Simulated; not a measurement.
# HfAu: from a guess to a relaxed structure, part 2 of 2

The task: take a trial cell of HfAu to zero force and stress.

DFT PBE, scalar-relativistic, plane waves, PAW.

**4. Coarse relaxation, continued**

The end of the coarse run is the new start.

input.yaml reads:

```yaml
crystal:
  lattice:
    - [4.5683607267, -2.2e-09, 0.0]
    - [-2.2841803614, 3.9563164441, 0.0]
    - [0.0, 0.0, 23.8]
  atoms:
    - { symbol: Hf, position: [0.0, 0.0, 0.2941176471] }
    - { symbol: Au, position: [0.6666666667, 0.3333333333, 0.2941176471] }
  periodic: [true, true, false]
basis:
  ecutwfc: 420
kpoints:
  mp_grid: { grid: [6, 6, 1] }
hamiltonian:
  xc: pbe
scf:
  occupations: { method: gaussian, width: 0.1 }
  lower_state_search: "off"
output:
  forces: true
  stress: true
  eigenvalues: true
relax:
  adjacent_minimum: "off"
  f_tol: 0.04
  max_steps: 70
  cell: { stress_2d_tol: 0.16 }
```

The run is started by

```sh
> dft run input.yaml --threads 1 --pin off --max-ram 2048MiB --backend cpu --events-out ev --progress --plain --runs-dir out
```

Log, cut to the lines that bear on the results:

```text
Warning: RAYON_NUM_THREADS=1 ignored (pool sized by the plan → 1); use --threads N
[...]
Pseudopotentials: kind: paw
Pseudopotential: Hf, paw, valence charge 26, recommended cutoff 420 eV (normal), Hf.paw
Pseudopotential: Au, paw, valence charge 19, recommended cutoff 420 eV (normal), Au.paw
Functional definition: PBE
[...]
Crystal: 2 atoms, lattice volume = 430.158 Å³
[...]
  F+E_penalty+E_count = -28867.68723107 eV   max|allowed force component| = 5.089e-17 eV/Å   (the final SCF, on the basis selected at the relaxed cell)
  cell:  # Å, volume = 427.2271 Å³
    - [4.5527686173905, -2.2182363262930595e-9, 2.9771422014130506e-82]
    - [-2.276384306774201, 3.942813281321846, -6.51327850301862e-83]
    - [1.551015531468024e-81, 5.0366014996238556e-82, 23.8]
  atoms:
    - { symbol: Hf, position: [-2.7755575615628914e-17, 4.543455131117145e-34, 0.29411764710000005] }
    - { symbol: Au, position: [0.6666666666666665, 0.3333333333333333, 0.29411764710000005] }
```

It took 50 s on 1 thread of Arm Neoverse N1, shared host; peak memory 0.53 GiB.

The steps of the relaxation:

```
step  energy from step 1 (eV/cell)  largest force component (eV/Å)  area (Å²)
   1                        0.0000                          0.0000     18.074
   2                       -0.0011                          0.0000     17.951
   3                       -0.0010                          0.0000     17.951
```

Step 1 is the start. The plane-wave basis is chosen anew at step 3, where the geometry repeats and the energy can jump.

```
                                                before           after
                                 a (Å)           4.568           4.553
                                 b (Å)           4.568           4.553
                                 γ (°)           120.0           120.0
                        area (Å²/atom)            9.04            8.98
thickness between outermost nuclei (Å)            0.00            0.00
                 shortest distance (Å)           2.638           2.629
                           layer group  p-6m2 (No. 78)  p-6m2 (No. 78)
```

**5. Full relaxation**

The end of the coarse run is the new start.

input.yaml reads:

```yaml
crystal:
  lattice:
    - [4.5527686174, -2.2e-09, 0.0]
    - [-2.2763843068, 3.9428132813, 0.0]
    - [0.0, 0.0, 23.8]
  atoms:
    - { symbol: Hf, position: [0.0, 0.0, 0.2941176471] }
    - { symbol: Au, position: [0.6666666667, 0.3333333333, 0.2941176471] }
  periodic: [true, true, false]
basis:
  ecutwfc: 420
kpoints:
  mp_grid: { grid: [15, 15, 1] }
hamiltonian:
  xc: pbe
scf:
  occupations: { method: gaussian, width: 0.1 }
output:
  forces: true
  stress: true
  eigenvalues: true
  write_density: true
  write_potential: true
  elf: true
  volumetric_format: npy
relax:
  adjacent_minimum: "off"
  f_tol: 0.01
  max_steps: 80
  cell: { stress_2d_tol: 0.02 }
```

The run is started by

```sh
> dft run input.yaml --threads 1 --pin off --max-ram 2048MiB --backend cpu --events-out ev --progress --plain --runs-dir out
```

Log:

```text
Warning: RAYON_NUM_THREADS=1 ignored (pool sized by the plan → 1); use --threads N
[... 9 set-up lines as earlier in the session ...]
Crystal: 2 atoms, lattice volume = 427.227 Å³
Basis set: ecut = 420 eV, 8377 PW (Γ), exchange–correlation on 64×64×320 points (8 copies of the dense FFT grid, shifted against one another)
Bands: 27, of which v1, the nominal top of the filled ones, is band 23 counted from 1 (22 counted from 0)
[... 1 set-up line as earlier in the session ...]
Space group: P-6m2 (ITA 187), of the structure as read, at distance tolerance 7.5e-5 Å
k-points: 27 of 225 (time reversal used)
[... 8 set-up lines as earlier in the session ...]
SCF iter   1: F=—  HF=-28867.687493 eV  |F-HF|=—  |Δ(HF+E_count)|=         —  Δρ=2.99e-3  dr2=6.16e-2  ethr=1.77e-3  ⟨swp⟩=10.7  Hψ=4247  notcnv=0
preconditioner: auto → LDOS  [metal: Δε(μ)=0.005 eV  Ē_g=9.839 eV  σ=0.100 eV  W_gap=0.03  n_scr=56 (ndim 8)  ℏωp=9.7 eV  f_vac=0.800  D(μ)=8.71/eV (n_scr^D=68)  β→1.0]
SCF iter   2: F=—  HF=-28867.700108 eV  |F-HF|=—  |Δ(HF+E_count)|=   1.26e-2  Δρ=3.53e-3  dr2=7.77e-2  ethr=1.37e-4  ⟨swp⟩=3.3  Hψ=1922  notcnv=0
SCF iter   3: F=—  HF=-28867.688986 eV  |F-HF|=—  |Δ(HF+E_count)|=   1.11e-2  Δρ=1.75e-3  dr2=1.67e-2  ethr=1.37e-4  ⟨swp⟩=2.8  Hψ=1477  notcnv=0
SCF iter   4: F=—  HF=-28867.685928 eV  |F-HF|=—  |Δ(HF+E_count)|=   3.06e-3  Δρ=3.90e-4  dr2=1.98e-3  ethr=3.71e-5  ⟨swp⟩=3.0  Hψ=1310  notcnv=0
SCF iter   5: F=—  HF=-28867.685680 eV  |F-HF|=—  |Δ(HF+E_count)|=   2.48e-4  Δρ=2.69e-4  dr2=8.07e-4  ethr=4.41e-6  ⟨swp⟩=2.8  Hψ=1155  notcnv=0
SCF iter   6: F=—  HF=-28867.685597 eV  |F-HF|=—  |Δ(HF+E_count)|=   8.32e-5  Δρ=1.69e-4  dr2=2.99e-4  ethr=1.79e-6  ⟨swp⟩=2.6  Hψ=1020  notcnv=0
SCF iter   7: F=—  HF=-28867.685583 eV  |F-HF|=—  |Δ(HF+E_count)|=   1.42e-5  Δρ=7.17e-5  dr2=3.53e-5  ethr=6.65e-7  ⟨swp⟩=2.2  Hψ=1176  notcnv=0
SCF iter   8: F=—  HF=-28867.685693 eV  |F-HF|=—  |Δ(HF+E_count)|=   1.11e-4  Δρ=4.55e-5  dr2=1.53e-5  ethr=7.85e-8  ⟨swp⟩=3.0  Hψ=1533  notcnv=0
SCF iter   9: F=—  HF=-28867.685687 eV  |F-HF|=—  |Δ(HF+E_count)|=   6.87e-6  Δρ=1.24e-5  dr2=1.03e-6  ethr=3.39e-8  ⟨swp⟩=2.9  Hψ=1561  notcnv=0
SCF iter  10: F=—  HF=-28867.685687 eV  |F-HF|=—  |Δ(HF+E_count)|=   5.58e-7  Δρ=4.50e-6  dr2=1.77e-7  ethr=2.30e-9  ⟨swp⟩=3.5  Hψ=1720  notcnv=0
SCF iter  11: F=-28867.685687 eV  HF=-28867.685687 eV  |F-HF|=1.16e-8  |Δ(HF+E_count)|=   1.82e-7  Δρ=1.22e-6  dr2=1.33e-8  ethr=2.22e-10  ⟨swp⟩=18.5  Hψ=7478  notcnv=0
SCF 1 converged in 11 iterations: F = -28867.685687 eV  dr2 = 1.33e-8
  Residual-converged pass: ⟨swp⟩=1.0  Hψ=838  notcnv=0  max |occ|·‖R‖ = 7.1e-9 eV (tolerance 1.0e-8 eV)  dr2=1.33e-8  dr2_onsite=2.27e-10  max |Δocc| = 1.5e-10
relax step   1: F+E_penalty+E_count = -28867.68568734 eV  Δ(F+E_penalty+E_count) = +0.000e0 eV  max|allowed force component| = 5.320e-17 eV/Å  Δτ_max = 0.0000 Å  P = +0.032 N/m  Ω = 427.227 Å³  fix = [c, alpha, beta]  reactions: c +0.000 N/m  (11 SCF iters, dr2 threshold 1.00e-7 eV, accepted)
Crystal: 2 atoms, lattice volume = 427.574 Å³
Basis set: ecut = 420 eV, 8401 PW (Γ), exchange–correlation on 64×64×320 points (8 copies of the dense FFT grid, shifted against one another)
Initial density: handed on by an earlier stage of this run
Initial wavefunctions: those handed on with the density
iter 1 solved again at ethr=1.15e-8 eV; its pass at ethr=3.10e-3 eV (dr2=5.16e-6 eV) is discarded
SCF iter   1: F=—  HF=-28867.685579 eV  |F-HF|=—  |Δ(HF+E_count)|=         —  Δρ=3.50e-5  dr2=8.40e-6  ethr=1.15e-8  ⟨swp⟩=3.9  Hψ=4597  notcnv=0
preconditioner: auto → LDOS  [metal: Δε(μ)=0.017 eV  Ē_g=9.765 eV  σ=0.100 eV  W_gap=0.10  n_scr=56 (ndim 8)  ℏωp=9.7 eV  f_vac=0.804  D(μ)=8.87/eV (n_scr^D=68)  β→1.0]
SCF iter   2: F=—  HF=-28867.685576 eV  |F-HF|=—  |Δ(HF+E_count)|=   3.09e-6  Δρ=5.77e-5  dr2=1.83e-5  ethr=1.15e-8  ⟨swp⟩=3.6  Hψ=1491  notcnv=0
SCF iter   3: F=—  HF=-28867.685575 eV  |F-HF|=—  |Δ(HF+E_count)|=   4.54e-7  Δρ=1.28e-5  dr2=9.89e-7  ethr=1.15e-8  ⟨swp⟩=3.1  Hψ=1532  notcnv=0
SCF iter   4: F=—  HF=-28867.685687 eV  |F-HF|=—  |Δ(HF+E_count)|=   1.11e-4  Δρ=4.02e-6  dr2=1.88e-7  ethr=2.20e-9  ⟨swp⟩=2.8  Hψ=1008  notcnv=0
SCF iter   5: F=—  HF=-28867.685687 eV  |F-HF|=—  |Δ(HF+E_count)|=   1.27e-8  Δρ=2.76e-6  dr2=7.32e-8  ethr=4.17e-10  ⟨swp⟩=2.6  Hψ=994  notcnv=0
SCF iter   6: F=—  HF=-28867.685687 eV  |F-HF|=—  |Δ(HF+E_count)|=   1.51e-8  Δρ=1.56e-6  dr2=2.37e-8  ethr=1.63e-10  ⟨swp⟩=2.7  Hψ=1278  notcnv=0
SCF iter   7: F=—  HF=-28867.685687 eV  |F-HF|=—  |Δ(HF+E_count)|=   5.63e-9  Δρ=7.89e-7  dr2=3.81e-9  ethr=5.27e-11  ⟨swp⟩=2.9  Hψ=1515  notcnv=0
SCF iter   8: F=-28867.685687 eV  HF=-28867.685687 eV  |F-HF|=3.08e-9  |Δ(HF+E_count)|=   5.70e-9  Δρ=3.23e-7  dr2=7.94e-10  ethr=5.85e-12  ⟨swp⟩=14.5  Hψ=6294  notcnv=0
SCF 2 converged in 8 iterations: F = -28867.685687 eV  dr2 = 7.94e-10
relax step   2: F+E_penalty+E_count = -28867.68568658 eV  Δ(F+E_penalty+E_count) = +7.524e-7 eV  max|allowed force component| = 5.320e-17 eV/Å  Δτ_max = 0.0000 Å  P = -0.001 N/m  Ω = 427.574 Å³  energy of the carried Pulay correction = -1.497e-5 eV  fix = [c, alpha, beta]  reactions: c -0.000 N/m  (8 SCF iters, dr2 threshold 2.63e-9 eV, accepted)
Initial wavefunctions: pseudopotential atomic-orbital guess (no wavefunctions were taken with the density)
iter 1 solved again at ethr=2.78e-7 eV; its pass at ethr=3.10e-3 eV (dr2=1.25e-4 eV) is discarded
SCF iter   1: F=—  HF=-28867.684956 eV  |F-HF|=—  |Δ(HF+E_count)|=         —  Δρ=2.26e-5  dr2=4.88e-8  ethr=2.78e-7  ⟨swp⟩=6.3  Hψ=7270  notcnv=0
eigensolver tolerance schedule: the retry pair's looser diagonalisation over-reported the residual by 2560.48 of it (diagonalisation noise at 0.30 of the residual, at the tolerance the schedule requests for it); recorded, not acted on — ethr = c·dr2/N_el stays at c = 1.0e-1
SCF iter   2: F=—  HF=-28867.685701 eV  |F-HF|=—  |Δ(HF+E_count)|=   7.46e-4  Δρ=1.32e-6  dr2=2.81e-9  ethr=1.08e-10  ⟨swp⟩=5.6  Hψ=2555  notcnv=0
SCF iter   3: F=—  HF=-28867.685701 eV  |F-HF|=—  |Δ(HF+E_count)|=   9.59e-8  Δρ=1.80e-7  dr2=2.10e-10  ethr=6.25e-12  ⟨swp⟩=3.0  Hψ=1519  notcnv=0
SCF iter   4: F=—  HF=-28867.685701 eV  |F-HF|=—  |Δ(HF+E_count)|=   9.95e-8  Δρ=1.76e-7  dr2=1.70e-10  ethr=1.00e-12  ⟨swp⟩=3.3  Hψ=1366  notcnv=0
SCF iter   5: F=—  HF=-28867.685701 eV  |F-HF|=—  |Δ(HF+E_count)|=   1.06e-8  Δρ=9.50e-8  dr2=8.48e-11  ethr=1.00e-12  ⟨swp⟩=2.4  Hψ=1014  notcnv=0
SCF iter   6: F=—  HF=-28867.685701 eV  |F-HF|=—  |Δ(HF+E_count)|=   1.16e-8  Δρ=6.24e-8  dr2=3.38e-11  ethr=1.00e-12  ⟨swp⟩=2.0  Hψ=838  notcnv=0
SCF iter   7: F=—  HF=-28867.685701 eV  |F-HF|=—  |Δ(HF+E_count)|=  1.46e-10  Δρ=3.95e-8  dr2=1.66e-11  ethr=1.00e-12  ⟨swp⟩=1.4  Hψ=769  notcnv=0
SCF iter   8: F=—  HF=-28867.685701 eV  |F-HF|=—  |Δ(HF+E_count)|=  5.82e-11  Δρ=1.85e-8  dr2=4.10e-12  ethr=1.00e-12  ⟨swp⟩=1.7  Hψ=820  notcnv=0
SCF iter   9: F=-28867.685701 eV  HF=-28867.685701 eV  |F-HF|=7.64e-11  |Δ(HF+E_count)|=  7.28e-11  Δρ=1.33e-8  dr2=7.87e-13  ethr=1.00e-12  ⟨swp⟩=11.4  Hψ=4811  notcnv=0
SCF 3 converged in 9 iterations: F = -28867.685701 eV  dr2 = 7.87e-13
relax step   3: F+E_penalty+E_count = -28867.68570140 eV  Δ(F+E_penalty+E_count) = -1.482e-5 eV  max|allowed force component| = 2.926e-17 eV/Å  Δτ_max = 0.0000 Å  P = -0.001 N/m  Ω = 427.574 Å³  fix = [c, alpha, beta]  reactions: c -0.000 N/m  stress off target by 1.19e-3 N/m on what of the cell is left free  SCF on the basis re-selected at this cell (its energy is not comparable with the rows above)  (9 SCF iters)
basis re-selected at this cell: Δ(F+E_penalty+E_count) = -1.482e-5 eV, ΔP = -0.000 N/m vs the last step (what re-selecting the basis moved, of the pressure what is left beyond the Pulay correction that the steps carried, after the strain that the cell walked since its last selection, with what the two solves' SCF thresholds leave and, on support functions, any second-order correction that the steps lacked; it is no measure of the basis error at this ecutwfc). This SCF's stress stands 1.19e-3 N/m from its target on what of the cell is left free (relax.cell.stress_2d_tol is 2.00e-2 N/m) and its largest allowed force component is 2.93e-17 eV/Å (relax.f_tol is 1.00e-2 eV/Å): within both
SCF converged after 9 iterations
Free energy (F): -28867.685701 eV
Harris-Foulkes:  -28867.685701 eV  (|F-HF|=7.64e-11)
Internal energy: -28867.641339 eV  (E = F + TS)
E sigma→0 (E₀):  -28867.663520 eV
Entropy (-TS):   -0.044362 eV (-22.181 meV/atom)
Fermi energy:    -3.968156 eV
--- Per-component energies (eV) ---
  E_band       = -1302.288228
  E_kinetic    = 1024.823028
  E_local      = -63490.460969  (includes V_loc(G=0)·N_el)
  E_nonlocal   = -1174.513640
  E_hartree    = 30906.679844
  E_xc         = -525.762642
  E_vxc        = -537.868616  (∫ρ·V_xc dr)
  E_paw        = -16632.422243  (= ΣΔE_a)
  E_vpaw       = 1062.370910  (= ΣTr[D̂ρ^β])
  E_aug_tail   = 0.001398  (compensation charges beyond the density's cutoff)
  E_ewald      = 21024.013884
  E_smearing   = -0.044362  (= −TS)
  E_closure    = 0.000000  (closes the sum)
  Σ components = -28867.685701   (vs F -28867.685701, Δ=0.00e0)
--- Forces (eV/Å), atoms counted from 1 ---
  atom   1  Hf     0.00000000     0.00000000    -0.00000000
  atom   2  Au    -0.00000000     0.00000000    -0.00000000
  max |Σ_I F_I| component: 9.13e-17 eV/Å
--- 2D stress c σ (N/m, compression-positive) ---
       -0.001187       0.000000      -0.000000
        0.000000      -0.001187      -0.000000
       -0.000000      -0.000000      -0.000000
  P = ½ c Tr σ = -0.0012 N/m
--- Band table (eV; the first three rows and the last of 27) ---
  k-point 0: bands = ["-110.2536", "-67.3779", "-61.7548", "-61.7548", "-61.4418", "-36.2567", "-35.8573", "-35.8573", "-17.4285", "-17.3992", "-17.3992", "-17.3124", "-17.3124", "-17.2210", "-17.2088", "-10.1817", "-8.8697", "-8.8697", "-8.5687", "-8.5687", "-8.0096", "-4.0851", "-4.0851", "-3.5469", "-3.3214", "-2.5228", "-2.5228"]
  k-point 1: bands = ["-110.2536", "-67.3780", "-61.7548", "-61.7547", "-61.4418", "-36.2567", "-35.8579", "-35.8571", "-17.4285", "-17.3993", "-17.3992", "-17.3123", "-17.3123", "-17.2209", "-17.2090", "-10.1386", "-8.8915", "-8.8847", "-8.5738", "-8.5696", "-8.0009", "-4.1239", "-4.0266", "-3.6010", "-3.3181", "-2.5130", "-2.4297"]
  k-point 2: bands = ["-110.2536", "-67.3782", "-61.7549", "-61.7542", "-61.4418", "-36.2567", "-35.8596", "-35.8565", "-17.4286", "-17.3995", "-17.3990", "-17.3121", "-17.3120", "-17.2207", "-17.2097", "-10.0154", "-8.9503", "-8.9262", "-8.5883", "-8.5724", "-7.9733", "-4.2316", "-3.8549", "-3.7169", "-3.3106", "-2.4854", "-2.1976"]
  k-point 26: bands = ["-110.2536", "-67.3802", "-61.7552", "-61.7503", "-61.4418", "-36.2569", "-35.8718", "-35.8531", "-17.4294", "-17.4007", "-17.3981", "-17.3106", "-17.3099", "-17.2224", "-17.2110", "-9.6672", "-9.2862", "-8.8010", "-8.6400", "-8.4980", "-7.1949", "-4.7037", "-3.9794", "-3.3009", "-2.9484", "-2.4796", "-1.4330"]
--- Relaxed structure (2 steps of the walk, 2 accepted, 1 SCFs on fresh bases) ---
  F+E_penalty+E_count = -28867.68570140 eV   max|allowed force component| = 2.926e-17 eV/Å   (the final SCF, on the basis selected at the relaxed cell)
  cell:  # Å, volume = 427.5739 Å³
    - [4.554616337742156, -2.1978573071161083e-9, -6.338784959535252e-87]
    - [-2.2773081669676785, 3.944413454075281, -3.6005913029597226e-87]
    - [-3.313655817046011e-86, -4.086564656119426e-86, 23.8]
  atoms:
    - { symbol: Hf, position: [-2.7755575615628914e-17, -1.302575851228235e-34, 0.2941176471] }
    - { symbol: Au, position: [0.6666666666666667, 0.3333333333333332, 0.2941176471] }
```

Run time: 3.4 min. Hardware: 1 thread of Arm Neoverse N1, shared host; peak memory 0.67 GiB.

Relaxation path:

```
step  energy from step 1 (eV/cell)  largest force component (eV/Å)  area (Å²)
   1                        0.0000                          0.0000     17.951
   2                        0.0000                          0.0000     17.965
   3                        0.0000                          0.0000     17.965
```

Step 1 is the start. The plane-wave basis is chosen anew at step 3, where the geometry repeats and the energy can jump.

```
                                                before           after
                                 a (Å)           4.553           4.555
                                 b (Å)           4.553           4.555
                                 γ (°)           120.0           120.0
                        area (Å²/atom)            8.98            8.98
thickness between outermost nuclei (Å)            0.00            0.00
                 shortest distance (Å)           2.629           2.630
                           layer group  p-6m2 (No. 78)  p-6m2 (No. 78)
```

Density in a lattice plane of the grid's cell (edges 4.55 and 4.55 Å, at 0.294 of the third edge), which holds Hf and Au.

Values in e/Å³, 12 rows by 12 columns:
```
18.98  5.81  0.76  0.17  0.12  0.11  0.11  0.11  0.17  0.75  5.72 18.57
 3.36  0.76  0.17  0.08  0.06  0.06  0.06  0.08  0.16  0.69  3.06  5.62
 0.43  0.17  0.08  0.05  0.04  0.04  0.05  0.08  0.16  0.39  0.80  0.85
 0.23  0.12  0.06  0.04  0.04  0.04  0.06  0.12  0.23  0.39  0.49  0.39
 0.23  0.11  0.06  0.04  0.04  0.06  0.11  0.25  0.56  0.99  0.96  0.53
 0.24  0.11  0.06  0.05  0.06  0.11  0.27  0.95  3.04  4.44  2.88  0.76
 0.22  0.11  0.08  0.08  0.12  0.25  0.95  4.56  9.61  9.50  4.38  0.77
 0.23  0.17  0.16  0.16  0.23  0.56  3.04  9.61 14.34  9.67  2.99  0.53
 0.42  0.75  0.69  0.39  0.39  0.99  4.44  9.50  9.67  4.59  1.00  0.40
 3.36  5.72  3.06  0.80  0.49  0.96  2.88  4.38  2.99  1.00  0.50  0.86
18.98 18.57  5.62  0.85  0.39  0.53  0.76  0.77  0.53  0.40  0.86  5.70
35.55 18.98  3.36  0.43  0.23  0.23  0.24  0.22  0.23  0.42  3.36 18.98
```
Columns run along the first of these edges and rows up along the second, over one cell in 12 and 12 even steps from the bottom left corner. Atoms in the plane (fractional): Hf at (1.00, 1.00), Au at (0.67, 0.33).

ELF in the same plane.

Ten even steps from ' ' (0.10) to '@' (0.84):
```
@@@@@@##==..  ..::----::::----::..  ..++%%@@@@@@
@@@@##==..    ..::::::::::::::..    ::++%%@@@@@@
##**--..      ..::::::::::....      ::++##%%%%%%
--::          ..............        ..--==++++==
..          ................          ....::::..
..............        ................::::::::..
----::::::....      ....::::--------------------
------::::....    ....::::----------======------
::--::::::..........::::::::::----========----::
::::::::..........::::::::::--====++++++++==--::
::----::..  ....::----::::--==++********++==--::
----::..      ..::--------==**####%%##**++==--::
--::          ..--------==++##%%@@%%##**++==----
..            ..------==++**##%%%%##**++==------
....::::::..  ..----====++**######**++====----..
--++****++--....----====++++****++++====--::..::
##@@@@%%##==::..----======++++++======--::..--++
@@@@@@@@##==::..----------------------::..--**%%
@@@@@@@@##==....------::::::::------::..--##@@@@
@@@@@@@@**::....------::::::------....::**@@@@@@
```
Columns run along the first of these edges and rows up along the second, over one cell in 24 and 20 even steps from the bottom left corner. Atoms in the plane (fractional): Hf at (1.00, 1.00), Au at (0.67, 0.33).

Both are smooth fields of the valence electrons: close to the nuclei they are not physical.

Outside the cores ELF peaks at 0.48 outside the outer layer, 1.6 Å from Au.

**6. Variant: pseudopotentials.kind nc**

input.yaml reads:

```yaml
crystal:
  lattice:
    - [4.5546163377, -2.2e-09, 0.0]
    - [-2.277308167, 3.9444134541, 0.0]
    - [0.0, 0.0, 23.8]
  atoms:
    - { symbol: Hf, position: [0.0, 0.0, 0.2941176471] }
    - { symbol: Au, position: [0.6666666667, 0.3333333333, 0.2941176471] }
  periodic: [true, true, false]
basis:
  ecutwfc: 420
kpoints:
  mp_grid: { grid: [15, 15, 1] }
hamiltonian:
  xc: pbe
  pseudopotentials: { kind: nc }
scf:
  occupations: { method: gaussian, width: 0.1 }
output:
  forces: true
  eigenvalues: true
  stress: true
```

The run is started by

```sh
> dft run input.yaml --threads 1 --pin off --max-ram 2048MiB --backend cpu --events-out ev --progress --plain --runs-dir out
```

Log, cut to the lines that bear on the results:

```text
Warning: basis.ecutwfc = 420 eV is below the records' recommended 1143 eV, and the density's cutoff is lower with it unless basis.ecutrho_ratio is high enough to keep the records' density cutoff: compare with a run at a higher cutoff
Warning: RAYON_NUM_THREADS=1 ignored (pool sized by the plan → 1); use --threads N
[...]
Pseudopotentials: kind: nc
Pseudopotential: Hf, nc, valence charge 26, recommended cutoff 1143 eV (normal), Hf.nc.paw
Pseudopotential: Au, nc, valence charge 19, recommended cutoff 1034.032677 eV (normal), Au.nc.paw
[... 1 set-up line as earlier in the session ...]
[...]
Fermi energy:    -5.066342 eV
[...]
--- Forces (eV/Å), atoms counted from 1 ---
  atom   1  Hf     0.00000000    -0.00000000     0.00000000
  atom   2  Au     0.00000000    -0.00000000     0.00000000
[...]
--- 2D stress c σ (N/m, compression-positive) ---
       -8.179319      -0.000000       0.000000
       -0.000000      -8.179319       0.000000
        0.000000       0.000000       0.000000
  P = ½ c Tr σ = -8.1793 N/m
--- Band table (eV; the first three rows and the last of 27) ---
[...]
  ° read free of the cell's end (the report's vacuum.weakly_bound_levels)
  °? not known for the slab's own: over its row's bound_up_to_ev there, or no deeper under its free states than its continued_xc_part_ev in size
```

Wall time 2.3 min (1 thread of Arm Neoverse N1, shared host); peak memory 0.51 GiB.

```
    run     ending   energy change  gap (eV)  force (eV/Å)  cycles     time
 step 5  converged               -      0.00          0.00       -  3.4 min
variant  converged  not comparable      0.00          0.00      19  2.3 min
```

The cutoff is far under what these potentials recommend, so these values carry a basis error that can be large.

**7. What came out**

This closing draws on all 2 parts. Changes of volume or cell count from the first structure of part 1.

| quantity | value |
| --- | --- |
| symmetry at the end (tolerance 0.05 Å) | layer group p-6m2 (No. 78) |
| relaxed cell | a = 4.555 Å, b = 4.555 Å, γ = 120.0° |
| area | 8.98 Å²/atom |
| thickness between outermost nuclei | 0.00 Å |
| energy over the elements | +1.51 eV/atom |
| gap on the mesh | none (metal) |

The layer group p-6m2 (No. 78) is kept, and the area per atom shrinks by 40.0 % from the first guess. With a positive formation energy it can't be a ground state. No finished test with a distortion of lower symmetry is shown, so the end may be a saddle point. The runs treat Au, Hf without spin-orbit coupling. The last relaxation has no spin, and with this many d or unpaired electrons a magnetic state may lie lower.
